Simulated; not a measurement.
# FH₃O₂Si: single points with varied inputs

Aim: run FH₃O₂Si under a spread of inputs, and see what each costs and gives.

Program: an electronic-structure code, Gaussian basis. Level of theory: the settings change from run to run. These are calculated values, not measurements.

## (1) The molecule

An earlier PBE0-D4 in a triple-zeta def2 set relaxation fixed the geometry.

SMILES `O[SiH](O)F`, 7 atoms, charge 0, spin multiplicity 1.

Atoms are counted from 1 here; the program's logs count them from 0.

Bond lengths: O1–Si2 1.630 Å, O1–H5 0.958 Å, Si2–O3 1.619 Å, Si2–F4 1.595 Å, Si2–H6 1.469 Å, O3–H7 0.959 Å. Angles: Si2–O1–H5 118.6°, O1–Si2–O3 108.7°, O1–Si2–F4 107.7°, O1–Si2–H6 114.3°, O3–Si2–F4 111.7°, O3–Si2–H6 107.5°, F4–Si2–H6 107.0°, Si2–O3–H7 118.7°.

Coordinates:

```xyz
7

O    -0.1618    0.4665   -1.2684
Si   -0.1695   -0.3087    0.1651
O     1.3287   -0.2810    0.7781
F    -1.2106    0.4374    1.1156
H    -0.9880    0.8159   -1.6046
H    -0.5890   -1.7142    0.0900
H     1.8516    0.5161    0.6783
```

## (2) PBE/aug-cc-pVTZ

Options: finite nuclei, D3(BJ) dispersion.

in.yaml reads:

```yaml
crystal:
  periodic: [false, false, false]
  atoms:
    - {symbol: O, position_ang: [-0.161784, 0.466473, -1.268363]}
    - {symbol: Si, position_ang: [-0.169538, -0.308687, 0.165146]}
    - {symbol: O, position_ang: [1.328656, -0.281040, 0.778147]}
    - {symbol: F, position_ang: [-1.210617, 0.437415, 1.115612]}
    - {symbol: H, position_ang: [-0.987957, 0.815894, -1.604595]}
    - {symbol: H, position_ang: [-0.589012, -1.714177, 0.089972]}
    - {symbol: H, position_ang: [1.851552, 0.516122, 0.678280]}
basis:
  gaussian: {orbitals: aug-cc-pVTZ, nuclear_model: gaussian}
hamiltonian: {xc: {name: PBE}, dispersion: d3bj}
output: {forces: true}
```

On the command line:

```console
> dft run in.yaml --threads 2 --pin off --events-out ev --progress --plain --max-ram 31744MiB --backend cpu
```

What it wrote:

```text
Functional definition: PBE
  name "PBE"
  cite "Perdew, Burke & Ernzerhof, Phys. Rev. Lett. 77, 3865 (1996) doi:10.1103/PhysRevLett.77.3865"
  parent pbe
  parameter kappa = 0.804
  parameter beta = 0.06672455060314922
  exchange = pbe_x(kappa = kappa, mu = beta*pi^2/3)
  correlation = pbe_c(beta = beta)
1170 factors; their error is unknown
mean field evaluation 1: about -14721.5594 eV, gradient 9.2e1 eV
mean field evaluation 2: about -14669.9892 eV, gradient 1.8e2 eV
mean field evaluation 4: about -14733.7218 eV, gradient 1.8e1 eV
mean field evaluation 8: about -14734.1380 eV, gradient 2.2e-1 eV
mean field evaluation 16: about -14734.1159 eV, gradient 7.2e-5 eV
mean field -14734.11586306 eV, -541.4687708249 hartree, gradient 7.2e-5 eV, S^2 0.000000; 0 other end points of the search recorded, 0 dependent functions left out
the calculation of the forces begins
reference -14734.11591399 eV, -541.4687726966 hartree; 21, 21 occupied and 236, 236 virtual orbitals, 1170 factors
Total energy: -14734.21752600 eV, -541.4725068693 hartree
Atom 0 at    -0.161784     0.466473    -1.268363 Å, force     0.420623     0.214321    -0.593831 eV/Å
Atom 1 at    -0.169538    -0.308687     0.165146 Å, force    -0.099134    -0.591166    -0.156852 eV/Å
Atom 2 at     1.328656    -0.281040     0.778147 Å, force     0.535731    -0.407388     0.358668 eV/Å
Atom 3 at    -1.210617     0.437415     1.115612 Å, force    -0.672258     0.447153     0.620404 eV/Å
Atom 4 at    -0.987957     0.815894    -1.604595 Å, force    -0.407037     0.177752    -0.183183 eV/Å
Atom 5 at    -0.589012    -1.714177     0.089972 Å, force    -0.046201    -0.231675    -0.001043 eV/Å
Atom 6 at     1.851552     0.516122     0.678280 Å, force     0.268276     0.391004    -0.044163 eV/Å
Dipole moment:    -0.036384     0.187603    -0.231946 e Å
```

It took 3.2 s on 2 threads, shared host.

Largest force 1.018 eV/Å, dipole 1.44 D.

## (3) rPW86-PBE/def2-SVP

This run has density fitting with def2-universal-jkfit, a point charge of -1.00 e beside it.

in.yaml, as its differences from that of step 2:

```diff
@@ -11,4 +11,4 @@
 basis:
-  gaussian: {orbitals: aug-cc-pVTZ, nuclear_model: gaussian}
-hamiltonian: {xc: {name: PBE}, dispersion: d3bj}
+  gaussian: {orbitals: def2-SVP, fitting: {mean_field: def2-universal-jkfit}, point_charges: [{charge: -1.00, position_ang: [5.261, -0.835, 0.055]}]}
+hamiltonian: {xc: {name: rPW86-PBE}}
 output: {forces: true}
```

Launched as before.

What it wrote:

```text
Functional definition: rPW86-PBE
  name "rPW86-PBE"
  cite "Murray, Lee & Langreth, J. Chem. Theory Comput. 5, 2754 (2009) doi:10.1021/ct900365q"
  cite "Perdew, Burke & Ernzerhof, Phys. Rev. Lett. 77, 3865 (1996) doi:10.1103/PhysRevLett.77.3865"
  parent pbe
  exchange = rpw86_x
  correlation = pbe_c
413 factors; integrals over basis functions are off by at most 3.2e-1 eV
mean field evaluation 1: about -14742.0385 eV, gradient 8.2e1 eV
mean field evaluation 2: about -14707.7232 eV, gradient 1.6e2 eV
mean field evaluation 4: about -14752.9242 eV, gradient 1.1e1 eV
mean field evaluation 8: about -14753.1059 eV, gradient 2.2e-1 eV
mean field -14753.10595213 eV, -542.1666437262 hartree, gradient 1.6e-5 eV, S^2 0.000000; 0 other end points of the search recorded, 0 dependent functions left out
the calculation of the forces begins
reference -14753.10603102 eV, -542.1666466254 hartree; 21, 21 occupied and 54, 54 virtual orbitals, 413 factors
Total energy: -14753.10603102 eV, -542.1666466254 hartree
Atom 0 at    -0.161784     0.466473    -1.268363 Å, force     0.347621     0.484037    -1.074785 eV/Å
Atom 1 at    -0.169538    -0.308687     0.165146 Å, force     0.984926    -1.231077    -0.175126 eV/Å
Atom 2 at     1.328656    -0.281040     0.778147 Å, force     0.073343    -0.552150     0.528363 eV/Å
Atom 3 at    -1.210617     0.437415     1.115612 Å, force    -1.388794     0.880182     1.086725 eV/Å
Atom 4 at    -0.987957     0.815894    -1.604595 Å, force    -0.551523     0.229739    -0.236209 eV/Å
Atom 5 at    -0.589012    -1.714177     0.089972 Å, force    -0.184566    -0.303050    -0.001010 eV/Å
Atom 6 at     1.851552     0.516122     0.678280 Å, force     0.748702     0.400413    -0.132946 eV/Å
Dipole moment:     0.111287     0.238732    -0.220375 e Å
```

Run time: 1.4 s. Hardware: 2 threads, shared host.

Largest force 1.971 eV/Å, dipole 1.65 D.

## (4) wB97M-V/cc-pVTZ

in.yaml, as its differences from that of step 3:

```diff
@@ -11,4 +11,4 @@
 basis:
-  gaussian: {orbitals: def2-SVP, fitting: {mean_field: def2-universal-jkfit}, point_charges: [{charge: -1.00, position_ang: [5.261, -0.835, 0.055]}]}
-hamiltonian: {xc: {name: rPW86-PBE}}
+  gaussian: {orbitals: cc-pVTZ}
+hamiltonian: {xc: {name: wB97M-V}}
 output: {forces: true}
```

The command is unchanged.

What it wrote:

```text
Functional definition: wB97M-V
  name "wB97M-V"
  cite "Mardirossian & Head-Gordon, J. Chem. Phys. 144, 214110 (2016) doi:10.1063/1.4952647"
  cite "Becke, J. Chem. Phys. 107, 8554 (1997) doi:10.1063/1.475007"
  cite "Vydrov & Van Voorhis, J. Chem. Phys. 133, 244103 (2010) doi:10.1063/1.3521275"
  # Of w^i u^j: cxij and so on, Table III.
  parameter omega = 0.3/bohr
  parameter cx = 0.15
  parameter cx01 = 1.007
  parameter cx10 = 0.259
  parameter css00 = 0.443
  parameter css04 = -1.437
  parameter css10 = -4.535
  parameter css20 = -3.390
  parameter css43 = 4.278
  parameter cos00 = 1.000
  parameter cos10 = 1.358
  parameter cos20 = 2.924
  parameter cos21 = -8.812
  parameter cos60 = -1.390
  parameter cos61 = 9.142
  parameter b = 6.0
  parameter c = 0.01
  gx(w, u) = 1 - cx + cx01*u + cx10*w
  gss(w, u) = css00 + css04*u^4 + css10*w + css20*w^2 + css43*w^4*u^3
  gos(w, u) = cos00 + cos10*w + (cos20 + cos21*u)*w^2 + (cos60 + cos61*u)*w^6
  exchange = spin_sum(e_x_unif_sr(omega)*gx(b97_w, b97_u_x)) + cx*exact_x_sr(omega) + exact_x_lr(omega)
  correlation = spin_sum(e_c_pw_mod_same_spin*gss(b97_w, b97_u_same))
      + integral(e_c_pw_mod_opposite_spin*gos(b97_w_opposite, b97_u_opposite)) + vv10(b, c)
944 factors; their error is unknown
196 factors; integrals over basis functions are off by at most 1.0e-5 eV
mean field evaluation 1: about -14736.1264 eV, gradient 6.6e1 eV
mean field evaluation 2: about -14735.5625 eV, gradient 7.1e1 eV
mean field evaluation 4: about -14742.7098 eV, gradient 1.4e0 eV
mean field evaluation 8: about -14742.7138 eV, gradient 2.1e-2 eV
mean field -14742.71384477 eV, -541.7847408250 hartree, gradient 3.0e-5 eV, S^2 0.000000; 0 other end points of the search recorded, 0 dependent functions left out
the calculation of the forces begins
reference -14742.71388402 eV, -541.7847422672 hartree; 21, 21 occupied and 145, 145 virtual orbitals, 944 factors
Total energy: -14742.71388402 eV, -541.7847422672 hartree
Atom 0 at    -0.161784     0.466473    -1.268363 Å, force     0.012833     0.166236    -0.288568 eV/Å
Atom 1 at    -0.169538    -0.308687     0.165146 Å, force    -0.088649    -0.474709    -0.107767 eV/Å
Atom 2 at     1.328656    -0.281040     0.778147 Å, force     0.331966    -0.010869     0.136814 eV/Å
Atom 3 at    -1.210617     0.437415     1.115612 Å, force    -0.276638     0.203362     0.251757 eV/Å
Atom 4 at    -0.987957     0.815894    -1.604595 Å, force    -0.010256     0.001393    -0.004206 eV/Å
Atom 5 at    -0.589012    -1.714177     0.089972 Å, force     0.033210     0.102949     0.012995 eV/Å
Atom 6 at     1.851552     0.516122     0.678280 Å, force    -0.002466     0.011636    -0.001025 eV/Å
Dipole moment:    -0.036075     0.217433    -0.236798 e Å
```

Wall time 5.5 s (2 threads, shared host); peak memory 0.44 GiB.

Largest force 0.495 eV/Å, dipole 1.55 D.

## (5) RPA/cc-pVTZ

This run has charge -1, multiplicity 2.

in.yaml, as its differences from that of step 4:

```diff
@@ -12,3 +12,5 @@
   gaussian: {orbitals: cc-pVTZ}
-hamiltonian: {xc: {name: wB97M-V}}
-output: {forces: true}
+total_charge: -1
+magnetization: {spin_polarized: true, initial_magnetization: 1}
+hamiltonian: {xc: {name: HSE06}}
+correlation: {method: rpa}
```

Launched as before.

What it wrote:

```text
Functional definition: HSE06
  name "HSE06"
  cite "Heyd, Scuseria & Ernzerhof, J. Chem. Phys. 118, 8207 (2003) doi:10.1063/1.1564060"
  cite "Krukau, Vydrov, Izmaylov & Scuseria, J. Chem. Phys. 125, 224106 (2006) doi:10.1063/1.2404663"
  cite "Heyd & Scuseria, J. Chem. Phys. 120, 7274 (2004) doi:10.1063/1.1668634"
  cite "Ernzerhof & Perdew, J. Chem. Phys. 109, 3313 (1998) doi:10.1063/1.476928"
  cite "Perdew, Burke & Ernzerhof, Phys. Rev. Lett. 77, 3865 (1996) doi:10.1103/PhysRevLett.77.3865"
  parent pbe
  parameter a = 0.25
  parameter omega = 0.11/bohr
  # The whole range is PBE's own exchange, as in plane waves. The composition of these papers is wPBEh.
  exchange = pbe_x - a*pbe_x_sr(omega) + a*exact_x_sr(omega)
  correlation = pbe_c
988 factors; integrals over basis functions are off by at most 9.6e-4 eV
80 factors; integrals over basis functions are off by at most 3.8e-7 eV
mean field evaluation 1: about -14728.8099 eV, gradient 3.0e1 eV
mean field evaluation 2: about -14728.8774 eV, gradient 3.0e1 eV
mean field evaluation 4: about -14731.8681 eV, gradient 3.0e0 eV
mean field evaluation 8: about -14731.9130 eV, gradient 3.2e-1 eV
mean field evaluation 16: about -14731.9148 eV, gradient 6.1e-4 eV
mean field evaluation 32: about -14731.4853 eV, gradient 1.8e-1 eV
mean field -14731.91484337 eV, -541.3878848432 hartree, gradient 4.0e-6 eV, S^2 0.750881; 4 other end points of the search recorded, 0 dependent functions left out
8 core orbitals not correlated: weight in the atoms' cores, before any rotation towards them, 1.000 or more for the frozen orbitals, at most 0.000 for the correlated occupied ones
reference -14693.76286643 eV, -539.9858255510 hartree; 14, 13 occupied and 144, 145 virtual orbitals, 988 factors
Total energy: -14728.26260180 eV, -541.2536674412 hartree
```

Run time: 15 s. Hardware: 2 threads, shared host; peak memory 0.5 GiB.

⟨S²⟩ 0.751.

## (6) HSE06/aug-cc-pVDZ

Options: density fitting with cc-pVTZ-jkfit, the search for lower states set to full.

in.yaml, as its differences from that of step 5:

```diff
@@ -11,6 +11,5 @@
 basis:
-  gaussian: {orbitals: cc-pVTZ}
-total_charge: -1
-magnetization: {spin_polarized: true, initial_magnetization: 1}
+  gaussian: {orbitals: aug-cc-pVDZ, fitting: {mean_field: cc-pVTZ-jkfit}}
 hamiltonian: {xc: {name: HSE06}}
-correlation: {method: rpa}
+scf: {lower_state_search: full}
+output: {forces: true}
```

Launched as before.

What it wrote:

```text
Functional definition: HSE06
  name "HSE06"
  cite "Heyd, Scuseria & Ernzerhof, J. Chem. Phys. 118, 8207 (2003) doi:10.1063/1.1564060"
  cite "Krukau, Vydrov, Izmaylov & Scuseria, J. Chem. Phys. 125, 224106 (2006) doi:10.1063/1.2404663"
  cite "Heyd & Scuseria, J. Chem. Phys. 120, 7274 (2004) doi:10.1063/1.1668634"
  cite "Ernzerhof & Perdew, J. Chem. Phys. 109, 3313 (1998) doi:10.1063/1.476928"
  cite "Perdew, Burke & Ernzerhof, Phys. Rev. Lett. 77, 3865 (1996) doi:10.1103/PhysRevLett.77.3865"
  parent pbe
  parameter a = 0.25
  parameter omega = 0.11/bohr
  # The whole range is PBE's own exchange, as in plane waves. The composition of these papers is wPBEh.
  exchange = pbe_x - a*pbe_x_sr(omega) + a*exact_x_sr(omega)
  correlation = pbe_c
448 factors; integrals over basis functions are off by at most 2.9e-1 eV
448 factors; integrals over basis functions are off by at most 2.6e-6 eV
mean field evaluation 1: about -14722.5574 eV, gradient 7.5e1 eV
mean field evaluation 2: about -14722.5592 eV, gradient 7.5e1 eV
mean field evaluation 4: about -14731.5143 eV, gradient 8.2e0 eV
mean field evaluation 8: about -14731.6444 eV, gradient 1.1e-1 eV
mean field -14731.64443435 eV, -541.3779474950 hartree, gradient 4.1e-5 eV, S^2 0.000000; 0 other end points of the search recorded, 0 dependent functions left out
the calculation of the forces begins
reference -14731.64448804 eV, -541.3779494684 hartree; 21, 21 occupied and 102, 102 virtual orbitals, 448 factors
Total energy: -14731.64448804 eV, -541.3779494684 hartree
Atom 0 at    -0.161784     0.466473    -1.268363 Å, force     0.110756     0.627970    -1.127319 eV/Å
Atom 1 at    -0.169538    -0.308687     0.165146 Å, force    -0.221758    -1.212037    -0.275049 eV/Å
Atom 2 at     1.328656    -0.281040     0.778147 Å, force     1.228893    -0.062057     0.525091 eV/Å
Atom 3 at    -1.210617     0.437415     1.115612 Å, force    -1.009588     0.747163     0.918185 eV/Å
Atom 4 at    -0.987957     0.815894    -1.604595 Å, force    -0.086003     0.029010    -0.025559 eV/Å
Atom 5 at    -0.589012    -1.714177     0.089972 Å, force    -0.060480    -0.220808     0.000260 eV/Å
Atom 6 at     1.851552     0.516122     0.678280 Å, force     0.038181     0.090759    -0.015609 eV/Å
Dipole moment:    -0.040157     0.176675    -0.242637 e Å
```

Run time: 1.7 s. Hardware: 2 threads, shared host.

Largest force 1.556 eV/Å, dipole 1.45 D.

[end of part 1 of 2]
